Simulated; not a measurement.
**AlGaO (triplet): PBE, r2SCAN, PBE0, B3LYP, wB97M-V, B2PLYP over vertical spin and charge gaps, cc-pVTZ**

How well do these functionals follow the top wave-function level for AlGaO (triplet) over vertical spin and charge gaps?

Computed with an electronic-structure code, Gaussian basis. Level: cc-pVTZ, all electrons in the functionals, frozen cores in the correlation of double hybrids and RPA.

To be run: PBE, r2SCAN, PBE0, B3LYP, wB97M-V, B2PLYP, at charge 0, triplet; charge 0, singlet; charge 0, quintet; charge 1, doublet; charge 1, quartet.

10 further runs of the same task are left out: 5 for a known fault of the program, 5 set aside as unsound or not needed.

## (1) The geometry

The geometry is a PBE0/def2-TZVP stationary point (not a proven minimum). No spin-orbit coupling is included. The filled d shell of Ga may be among the frozen orbitals whatever the setting's name suggests; the logs give the count.

3 atoms, charge 0, spin multiplicity 3.

Atoms are counted from 1 here; the program's logs count them from 0.

Bond lengths: Al1–O2 1.696 Å, O2–Ga3 1.801 Å. Angles: Al1–O2–Ga3 180.0°.

No dispersion term is added; wB97M-V holds VV10 nonlocal correlation. B3LYP takes the VWN-RPA correlation.

The geometry shown and the zero of energy belong to the point charge 0, triplet. The yardstick, UCCSDT(Q), and other wave-function levels (R restricted, U unrestricted, valence and pair active spaces) come from earlier runs.

## (2) PBE, charge 0, triplet

in.yaml

```yaml
crystal:
  periodic: [false, false, false]
  atoms:
    - {symbol: Al, position_ang: [0.000000, 0.000000, 1.730700]}
    - {symbol: O, position_ang: [0.000000, 0.000000, 0.035000]}
    - {symbol: Ga, position_ang: [0.000000, 0.000000, -1.765700]}
basis:
  gaussian: {orbitals: cc-pVTZ}
magnetization: {spin_polarized: true, initial_magnetization: 2}
hamiltonian: {xc: {name: PBE}}
output: {orbitals: {seedname: orbitals}}
```

On the command line:

```
$ dft run in.yaml --threads 2 --pin off --events-out ev --progress --plain --max-ram 24576MiB --backend cuda --devices 0, --max-vram 18GiB
```

The log of the run, shortened:

```text
Functional definition: PBE
  name "PBE"
  cite "Perdew, Burke & Ernzerhof, Phys. Rev. Lett. 77, 3865 (1996) doi:10.1103/PhysRevLett.77.3865"
  parent pbe
[...]
803 factors; their error is unknown
[...]
mean field -61009.42388375 eV, -2242.0549740549 hartree, gradient 2.4e-5 eV, S^2 2.002293; 6 other end points of the search recorded, 0 dependent functions left out
reference -61009.42391732 eV, -2242.0549752885 hartree; 27, 25 occupied and 80, 82 virtual orbitals, 803 factors
Total energy: -61009.42391732 eV, -2242.0549752885 hartree
```

Wall time 8.5 s (1 × H100 (card shared with other runs) with 2 threads of AMD EPYC 7R13, shared host); peak host memory 0.77 GiB.

From the report: ⟨S²⟩ of the determinant 2.002 (pure triplet: 2.00).

## (3) PBE, charge 0, singlet

Edit in.yaml of step 2 so:

```diff
@@ -8,3 +8,2 @@
   gaussian: {orbitals: cc-pVTZ}
-magnetization: {spin_polarized: true, initial_magnetization: 2}
 hamiltonian: {xc: {name: PBE}}
```

On the command line:

```
$ dft run in.yaml --threads 1 --pin off --events-out ev --progress --plain --max-ram 4096MiB --backend cpu
```

The log of the run, shortened:

```text
Functional definition: PBE
  name "PBE"
  cite "Perdew, Burke & Ernzerhof, Phys. Rev. Lett. 77, 3865 (1996) doi:10.1103/PhysRevLett.77.3865"
  parent pbe
[...]
803 factors; their error is unknown
[...]
mean field -61012.28277966 eV, -2242.1600365420 hartree, gradient 2.8e-5 eV, S^2 0.000000; 0 other end points of the search recorded, 0 dependent functions left out
reference -61012.28281073 eV, -2242.1600376837 hartree; 26, 26 occupied and 81, 81 virtual orbitals, 803 factors
Total energy: -61012.28281073 eV, -2242.1600376837 hartree
```

Run time: 1.4 s. Hardware: 1 thread of AMD EPYC 7R13, shared host.

From charge 0, triplet: -275.8 kJ/mol.

## (4) PBE, charge 0, quintet

Edit in.yaml of step 3 so:

```diff
@@ -8,2 +8,3 @@
   gaussian: {orbitals: cc-pVTZ}
+magnetization: {spin_polarized: true, initial_magnetization: 4}
 hamiltonian: {xc: {name: PBE}}
```

On the command line:

```
$ dft run in.yaml --threads 2 --pin off --events-out ev --progress --plain --max-ram 24576MiB --backend cuda --devices 0, --max-vram 18GiB
```

The log of the run, shortened:

```text
Functional definition: PBE
  name "PBE"
  cite "Perdew, Burke & Ernzerhof, Phys. Rev. Lett. 77, 3865 (1996) doi:10.1103/PhysRevLett.77.3865"
  parent pbe
[...]
803 factors; their error is unknown
[...]
mean field -61005.70706600 eV, -2241.9183835222 hartree, gradient 1.1e-6 eV, S^2 6.009923; 7 other end points of the search recorded, 0 dependent functions left out
reference -61005.70710016 eV, -2241.9183847772 hartree; 28, 24 occupied and 79, 83 virtual orbitals, 803 factors
Total energy: -61005.70710016 eV, -2241.9183847772 hartree
```

Run time: 17 s. Hardware: 1 × H100 (card shared with other runs) with 2 threads of AMD EPYC 7R13, shared host; peak host memory 0.78 GiB.

From the report: ⟨S²⟩ of the determinant 6.010 (pure quintet: 6.00).

From charge 0, triplet: +358.6 kJ/mol.

## (5) PBE, charge 1, doublet

Edit in.yaml of step 4 so:

```diff
@@ -8,3 +8,4 @@
   gaussian: {orbitals: cc-pVTZ}
-magnetization: {spin_polarized: true, initial_magnetization: 4}
+total_charge: 1
+magnetization: {spin_polarized: true, initial_magnetization: 1}
 hamiltonian: {xc: {name: PBE}}
```

Launched as before.

The log of the run, shortened:

```text
Functional definition: PBE
  name "PBE"
  cite "Perdew, Burke & Ernzerhof, Phys. Rev. Lett. 77, 3865 (1996) doi:10.1103/PhysRevLett.77.3865"
  parent pbe
[...]
803 factors; their error is unknown
[...]
mean field -61004.41769133 eV, -2241.8709998771 hartree, gradient 4.5e-5 eV, S^2 0.753498; 1 other end points of the search recorded, 0 dependent functions left out
reference -61004.41773010 eV, -2241.8710013015 hartree; 26, 25 occupied and 81, 82 virtual orbitals, 803 factors
Total energy: -61004.41773010 eV, -2241.8710013015 hartree
```

Wall time 2.5 s (1 × H100 (card shared with other runs) with 2 threads of AMD EPYC 7R13, shared host); peak host memory 0.77 GiB.

From the report: ⟨S²⟩ of the determinant 0.753 (pure doublet: 0.75).

From charge 0, triplet: +483.0 kJ/mol.

## (6) PBE, charge 1, quartet

Edit in.yaml of step 5 so:

```diff
@@ -9,3 +9,3 @@
 total_charge: 1
-magnetization: {spin_polarized: true, initial_magnetization: 1}
+magnetization: {spin_polarized: true, initial_magnetization: 3}
 hamiltonian: {xc: {name: PBE}}
```

The command is unchanged.

The log of the run, shortened:

```text
Functional definition: PBE
  name "PBE"
  cite "Perdew, Burke & Ernzerhof, Phys. Rev. Lett. 77, 3865 (1996) doi:10.1103/PhysRevLett.77.3865"
  parent pbe
[...]
803 factors; their error is unknown
[...]
mean field -61000.27534424 eV, -2241.7187714291 hartree, gradient 1.1e-5 eV, S^2 3.755756; 7 other end points of the search recorded, 0 dependent functions left out
reference -61000.27538399 eV, -2241.7187728898 hartree; 27, 24 occupied and 80, 83 virtual orbitals, 803 factors
Total energy: -61000.27538399 eV, -2241.7187728898 hartree
```

Wall time 6.5 s (1 × H100 (card shared with other runs) with 2 threads of AMD EPYC 7R13, shared host); peak host memory 0.78 GiB.

From the report: ⟨S²⟩ of the determinant 3.756 (pure quartet: 3.75).

From charge 0, triplet: +882.7 kJ/mol.

## (7) r2SCAN, charge 0, triplet

in.yaml

```yaml
crystal:
  periodic: [false, false, false]
  atoms:
    - {symbol: Al, position_ang: [0.000000, 0.000000, 1.730700]}
    - {symbol: O, position_ang: [0.000000, 0.000000, 0.035000]}
    - {symbol: Ga, position_ang: [0.000000, 0.000000, -1.765700]}
basis:
  gaussian: {orbitals: cc-pVTZ}
magnetization: {spin_polarized: true, initial_magnetization: 2}
hamiltonian: {xc: {name: r2SCAN}}
output: {forces: true}
```

The command is unchanged.

The log of the run:

```text
Functional definition: r2SCAN
  name "r2SCAN"
  cite "Furness, Kaplan, Ning, Perdew & Sun, J. Phys. Chem. Lett. 11, 8208 (2020) doi:10.1021/acs.jpclett.0c02405"
  cite "Furness, Kaplan, Ning, Perdew & Sun, J. Phys. Chem. Lett. 11, 9248 (2020) doi:10.1021/acs.jpclett.0c03077"
  parent r2scan
  parameter k0 = 0.174
  parameter k1 = 0.065
  parameter a1 = 4.9479
  exchange = r2scan_x(k0 = k0, k1 = k1, a1 = a1)
  correlation = r2scan_c
803 factors; their error is unknown
mean field evaluation 1: about -61009.5413 eV, gradient 5.2e1 eV
mean field evaluation 2: about -60832.4902 eV, gradient 1.4e2 eV
mean field evaluation 4: about -61015.9389 eV, gradient 2.3e1 eV
mean field evaluation 8: about -61021.1151 eV, gradient 8.4e-1 eV
mean field evaluation 16: about -61021.1087 eV, gradient 9.6e-4 eV
mean field evaluation 32: about -61021.1087 eV, gradient 8.9e-6 eV
mean field evaluation 64: about -61021.0437 eV, gradient 2.1e0 eV
mean field -61021.10869416 eV, -2242.4843829175 hartree, gradient 7.0e-5 eV, S^2 2.002843; 4 other end points of the search recorded, 0 dependent functions left out
the calculation of the forces begins
reference -61021.10871106 eV, -2242.4843835385 hartree; 27, 25 occupied and 80, 82 virtual orbitals, 803 factors
Total energy: -61021.10871106 eV, -2242.4843835385 hartree
Atom 0 at     0.000000     0.000000     1.730700 Å, force    -0.000000     0.000000     0.305387 eV/Å
Atom 1 at     0.000000     0.000000     0.035000 Å, force     0.000000    -0.000000    -0.318385 eV/Å
Atom 2 at     0.000000     0.000000    -1.765700 Å, force     0.000000     0.000000     0.012998 eV/Å
Dipole moment:     0.000000     0.000000    -0.077268 e Å
```

Run time: 7.5 s. Hardware: 1 × H100 (card shared with other runs) with 2 threads of AMD EPYC 7R13, shared host; peak host memory 0.79 GiB.

From the report: ⟨S²⟩ of the determinant 2.003 (pure triplet: 2.00).

## (8) r2SCAN, charge 0, singlet

Edit in.yaml of step 7 so:

```diff
@@ -8,3 +8,2 @@
   gaussian: {orbitals: cc-pVTZ}
-magnetization: {spin_polarized: true, initial_magnetization: 2}
 hamiltonian: {xc: {name: r2SCAN}}
```

On the command line:

```
$ dft run in.yaml --threads 1 --pin off --events-out ev --progress --plain --max-ram 4096MiB --backend cpu
```

The log of the run, shortened:

```text
Functional definition: r2SCAN
  name "r2SCAN"
  cite "Furness, Kaplan, Ning, Perdew & Sun, J. Phys. Chem. Lett. 11, 8208 (2020) doi:10.1021/acs.jpclett.0c02405"
  cite "Furness, Kaplan, Ning, Perdew & Sun, J. Phys. Chem. Lett. 11, 9248 (2020) doi:10.1021/acs.jpclett.0c03077"
  parent r2scan
[...]
803 factors; their error is unknown
[...]
reference -61023.81612253 eV, -2242.5838790749 hartree; 26, 26 occupied and 81, 81 virtual orbitals, 803 factors
Total energy: -61023.81612253 eV, -2242.5838790749 hartree
Atom 0 at     0.000000     0.000000     1.730700 Å, force     0.000000     0.000000     0.385908 eV/Å
Atom 1 at     0.000000     0.000000     0.035000 Å, force    -0.000000    -0.000000    -0.254689 eV/Å
Atom 2 at     0.000000     0.000000    -1.765700 Å, force     0.000000     0.000000    -0.131219 eV/Å
Dipole moment:     0.000000    -0.000000    -0.180815 e Å
```

It took 3.4 s on 1 thread of AMD EPYC 7R13, shared host.

From charge 0, triplet: -261.2 kJ/mol.

## (9) r2SCAN, charge 0, quintet

Edit in.yaml of step 8 so:

```diff
@@ -8,3 +8,3 @@
   gaussian: {orbitals: cc-pVTZ}
+magnetization: {spin_polarized: true, initial_magnetization: 4}
 hamiltonian: {xc: {name: r2SCAN}}
-output: {forces: true}
```

On the command line:

```
$ dft run in.yaml --threads 2 --pin off --events-out ev --progress --plain --max-ram 24576MiB --backend cuda --devices 0, --max-vram 18GiB
```

The log of the run, shortened:

```text
Functional definition: r2SCAN
  name "r2SCAN"
  cite "Furness, Kaplan, Ning, Perdew & Sun, J. Phys. Chem. Lett. 11, 8208 (2020) doi:10.1021/acs.jpclett.0c02405"
  cite "Furness, Kaplan, Ning, Perdew & Sun, J. Phys. Chem. Lett. 11, 9248 (2020) doi:10.1021/acs.jpclett.0c03077"
  parent r2scan
[...]
803 factors; their error is unknown
[...]
mean field -61017.67304793 eV, -2242.3581252473 hartree, gradient 1.6e-5 eV, S^2 6.019644; 8 other end points of the search recorded, 0 dependent functions left out
reference -61017.67306544 eV, -2242.3581258908 hartree; 28, 24 occupied and 79, 83 virtual orbitals, 803 factors
Total energy: -61017.67306544 eV, -2242.3581258908 hartree
```

Wall time 9.5 s (1 × H100 (card shared with other runs) with 2 threads of AMD EPYC 7R13, shared host); peak host memory 0.81 GiB.

From the report: ⟨S²⟩ of the determinant 6.020 (pure quintet: 6.00).

From charge 0, triplet: +331.5 kJ/mol.

## (10) r2SCAN, charge 1, doublet

Edit in.yaml of step 9 so:

```diff
@@ -8,3 +8,5 @@
   gaussian: {orbitals: cc-pVTZ}
-magnetization: {spin_polarized: true, initial_magnetization: 4}
+total_charge: 1
+magnetization: {spin_polarized: true, initial_magnetization: 1}
 hamiltonian: {xc: {name: r2SCAN}}
+output: {forces: true}
```

Launched as before.

The log of the run:

```text
Functional definition: r2SCAN
  name "r2SCAN"
  cite "Furness, Kaplan, Ning, Perdew & Sun, J. Phys. Chem. Lett. 11, 8208 (2020) doi:10.1021/acs.jpclett.0c02405"
  cite "Furness, Kaplan, Ning, Perdew & Sun, J. Phys. Chem. Lett. 11, 9248 (2020) doi:10.1021/acs.jpclett.0c03077"
  parent r2scan
  parameter k0 = 0.174
  parameter k1 = 0.065
  parameter a1 = 4.9479
  exchange = r2scan_x(k0 = k0, k1 = k1, a1 = a1)
  correlation = r2scan_c
803 factors; their error is unknown
mean field evaluation 1: about -60987.6262 eV, gradient 8.9e1 eV
mean field evaluation 2: about -60756.4412 eV, gradient 1.5e2 eV
mean field evaluation 4: about -61010.6004 eV, gradient 2.9e1 eV
mean field evaluation 8: about -61015.9220 eV, gradient 5.9e-1 eV
mean field evaluation 16: about -61015.9077 eV, gradient 1.4e-3 eV
mean field evaluation 32: about -61015.3075 eV, gradient 3.3e0 eV
mean field -61015.90765277 eV, -2242.2932481716 hartree, gradient 1.1e-5 eV, S^2 0.757670; 1 other end points of the search recorded, 0 dependent functions left out
the calculation of the forces begins
reference -61015.90767154 eV, -2242.2932488615 hartree; 26, 25 occupied and 81, 82 virtual orbitals, 803 factors
Total energy: -61015.90767154 eV, -2242.2932488615 hartree
Atom 0 at     0.000000     0.000000     1.730700 Å, force     0.000000     0.000000    -0.543461 eV/Å
Atom 1 at     0.000000     0.000000     0.035000 Å, force    -0.000000    -0.000000     1.218785 eV/Å
Atom 2 at     0.000000     0.000000    -1.765700 Å, force     0.000000    -0.000000    -0.675324 eV/Å
Dipole moment:     0.000000    -0.000000     1.094541 e Å
```

It took 3.8 s on 1 × H100 (card shared with other runs) with 2 threads of AMD EPYC 7R13, shared host; peak host memory 0.8 GiB.

From the report: ⟨S²⟩ of the determinant 0.758 (pure doublet: 0.75).

From charge 0, triplet: +501.8 kJ/mol.

## (11) r2SCAN, charge 1, quartet

Edit in.yaml of step 10 so:

```diff
@@ -9,4 +9,3 @@
 total_charge: 1
-magnetization: {spin_polarized: true, initial_magnetization: 1}
+magnetization: {spin_polarized: true, initial_magnetization: 3}
 hamiltonian: {xc: {name: r2SCAN}}
-output: {forces: true}
```

Launched as before.

The log of the run, shortened:

```text
Functional definition: r2SCAN
  name "r2SCAN"
  cite "Furness, Kaplan, Ning, Perdew & Sun, J. Phys. Chem. Lett. 11, 8208 (2020) doi:10.1021/acs.jpclett.0c02405"
  cite "Furness, Kaplan, Ning, Perdew & Sun, J. Phys. Chem. Lett. 11, 9248 (2020) doi:10.1021/acs.jpclett.0c03077"
  parent r2scan
[...]
803 factors; their error is unknown
[...]
mean field -61012.18984774 eV, -2242.1566213569 hartree, gradient 1.8e-5 eV, S^2 3.761613; 7 other end points of the search recorded, 0 dependent functions left out
reference -61012.18986711 eV, -2242.1566220687 hartree; 27, 24 occupied and 80, 83 virtual orbitals, 803 factors
Total energy: -61012.18986711 eV, -2242.1566220687 hartree
```

Run time: 7.5 s. Hardware: 1 × H100 (card shared with other runs) with 2 threads of AMD EPYC 7R13, shared host; peak host memory 0.8 GiB.

From the report: ⟨S²⟩ of the determinant 3.762 (pure quartet: 3.75).

From charge 0, triplet: +860.5 kJ/mol.

## (12) PBE0, charge 0, triplet

Edit in.yaml of step 11 so:

```diff
@@ -8,4 +8,4 @@
   gaussian: {orbitals: cc-pVTZ}
-total_charge: 1
-magnetization: {spin_polarized: true, initial_magnetization: 3}
-hamiltonian: {xc: {name: r2SCAN}}
+magnetization: {spin_polarized: true, initial_magnetization: 2}
+hamiltonian: {xc: {name: PBE0}}
+output: {forces: true, orbitals: {seedname: orbitals}}
```

The command is unchanged.

The log of the run, shortened:

```text
Functional definition: PBE0
  name "PBE0"
  cite "Adamo & Barone, J. Chem. Phys. 110, 6158 (1999) doi:10.1063/1.478522"
  cite "Perdew, Burke & Ernzerhof, Phys. Rev. Lett. 77, 3865 (1996) doi:10.1103/PhysRevLett.77.3865"
  parent pbe
[...]
852 factors; their error is unknown
[...]
mean field -61010.86313815 eV, -2242.1078656787 hartree, gradient 6.4e-5 eV, S^2 2.001901; 1 other end points of the search recorded, 0 dependent functions left out
[...]
reference -61010.86316333 eV, -2242.1078666041 hartree; 27, 25 occupied and 80, 82 virtual orbitals, 852 factors
Total energy: -61010.86316333 eV, -2242.1078666041 hartree
Atom 0 at     0.000000     0.000000     1.730700 Å, force    -0.000000     0.000000     0.274897 eV/Å
Atom 1 at     0.000000     0.000000     0.035000 Å, force     0.000000    -0.000000    -0.292603 eV/Å
Atom 2 at     0.000000     0.000000    -1.765700 Å, force    -0.000000     0.000000     0.017706 eV/Å
Dipole moment:     0.000000     0.000000    -0.181108 e Å
```

Run time: 4.7 s. Hardware: 1 × H100 (card shared with other runs) with 2 threads of AMD EPYC 7R13, shared host; peak host memory 0.78 GiB.

From the report: ⟨S²⟩ of the determinant 2.002 (pure triplet: 2.00).

The fields below are evaluated on a grid from the run's orbitals.

Frontier orbitals at PBE0/cc-pVTZ (alpha spin), with the share of their density that lies nearest to each atom:

| orbital | energy (eV) | lies on |
| --- | --- | --- |
| HOMO | -3.40 | Al1 89 %; O2 7 % |
| LUMO | -1.66 | Al1 78 %; Ga3 17 % |

ELF in a plane through or near 3 of the atoms.

Ten even steps from '0' (0.00) to '9' (0.99):
```
0000000000000000146888763000
0000123321000000148999986200
0002566642000000148999998410
0027888763100000148999998520
0038998753111111147999998620
0269998543213432236899998520
0589986221125665323469997310
2799963221127887410005886200
3899852565128778505741564100
3899842646227217418770343100
3899842636227217417670343100
3899852675228778505751464100
2799963222127887410115886200
0589986221125665323469997410
0269998543213432236899998520
0038998763211111147999998620
0026888753100000148999998520
0002567642000000148999998410
0000122321000000148999986200
0000000000000000146888763000
```
The map spans 8.7 Å across and 5.2 Å up, centred on the molecule. Atoms in the plane (x, y in Å): Al1 (1.7, 0.0), O2 (0.0, 0.0), Ga3 (-1.8, 0.0).

On the surface of density 0.002 e/bohr³ the electrostatic potential runs from -0.79 to 2.26 V.

The spin density lies nearest to Al1 88 %; O2 7 %.

## (13) PBE0, charge 0, singlet

Edit in.yaml of step 12 so:

```diff
@@ -8,3 +8,2 @@
   gaussian: {orbitals: cc-pVTZ}
-magnetization: {spin_polarized: true, initial_magnetization: 2}
 hamiltonian: {xc: {name: PBE0}}
```

On the command line:

```
$ dft run in.yaml --threads 1 --pin off --events-out ev --progress --plain --max-ram 4096MiB --backend cpu
```

The log of the run, shortened:

```text
Functional definition: PBE0
  name "PBE0"
  cite "Adamo & Barone, J. Chem. Phys. 110, 6158 (1999) doi:10.1063/1.478522"
  cite "Perdew, Burke & Ernzerhof, Phys. Rev. Lett. 77, 3865 (1996) doi:10.1103/PhysRevLett.77.3865"
  parent pbe
[...]
852 factors; their error is unknown
[...]
mean field -61013.74915088 eV, -2242.2139246904 hartree, gradient 7.3e-5 eV, S^2 0.000000; 0 other end points of the search recorded, 0 dependent functions left out
[...]
reference -61013.74917447 eV, -2242.2139255571 hartree; 26, 26 occupied and 81, 81 virtual orbitals, 852 factors
Total energy: -61013.74917447 eV, -2242.2139255571 hartree
Atom 0 at     0.000000     0.000000     1.730700 Å, force    -0.000000     0.000000     0.333016 eV/Å
Atom 1 at     0.000000     0.000000     0.035000 Å, force     0.000000    -0.000000    -0.167282 eV/Å
Atom 2 at     0.000000     0.000000    -1.765700 Å, force    -0.000000     0.000000    -0.165734 eV/Å
Dipole moment:     0.000000    -0.000000    -0.179917 e Å
```

It took 2.3 s on 1 thread of AMD EPYC 7R13, shared host.

From charge 0, triplet: -278.5 kJ/mol.

## (14) PBE0, charge 0, quintet

Edit in.yaml of step 13 so:

```diff
@@ -8,3 +8,4 @@
   gaussian: {orbitals: cc-pVTZ}
+magnetization: {spin_polarized: true, initial_magnetization: 4}
 hamiltonian: {xc: {name: PBE0}}
-output: {forces: true, orbitals: {seedname: orbitals}}
+output: {orbitals: {seedname: orbitals}}
```

On the command line:

```
$ dft run in.yaml --threads 2 --pin off --events-out ev --progress --plain --max-ram 24576MiB --backend cuda --devices 0, --max-vram 18GiB
```

The log of the run, shortened:

```text
Functional definition: PBE0
  name "PBE0"
  cite "Adamo & Barone, J. Chem. Phys. 110, 6158 (1999) doi:10.1063/1.478522"
  cite "Perdew, Burke & Ernzerhof, Phys. Rev. Lett. 77, 3865 (1996) doi:10.1103/PhysRevLett.77.3865"
  parent pbe
[...]
852 factors; their error is unknown
[...]
mean field -61007.13712510 eV, -2241.9709372246 hartree, gradient 6.9e-6 eV, S^2 6.006812; 8 other end points of the search recorded, 0 dependent functions left out
reference -61007.13715133 eV, -2241.9709381886 hartree; 28, 24 occupied and 79, 83 virtual orbitals, 852 factors
Total energy: -61007.13715133 eV, -2241.9709381886 hartree
```

Run time: 6 s. Hardware: 1 × H100 (card shared with other runs) with 2 threads of AMD EPYC 7R13, shared host; peak host memory 0.79 GiB.

From the report: ⟨S²⟩ of the determinant 6.007 (pure quintet: 6.00).

From charge 0, triplet: +359.5 kJ/mol.

[end of part 1 of 3]
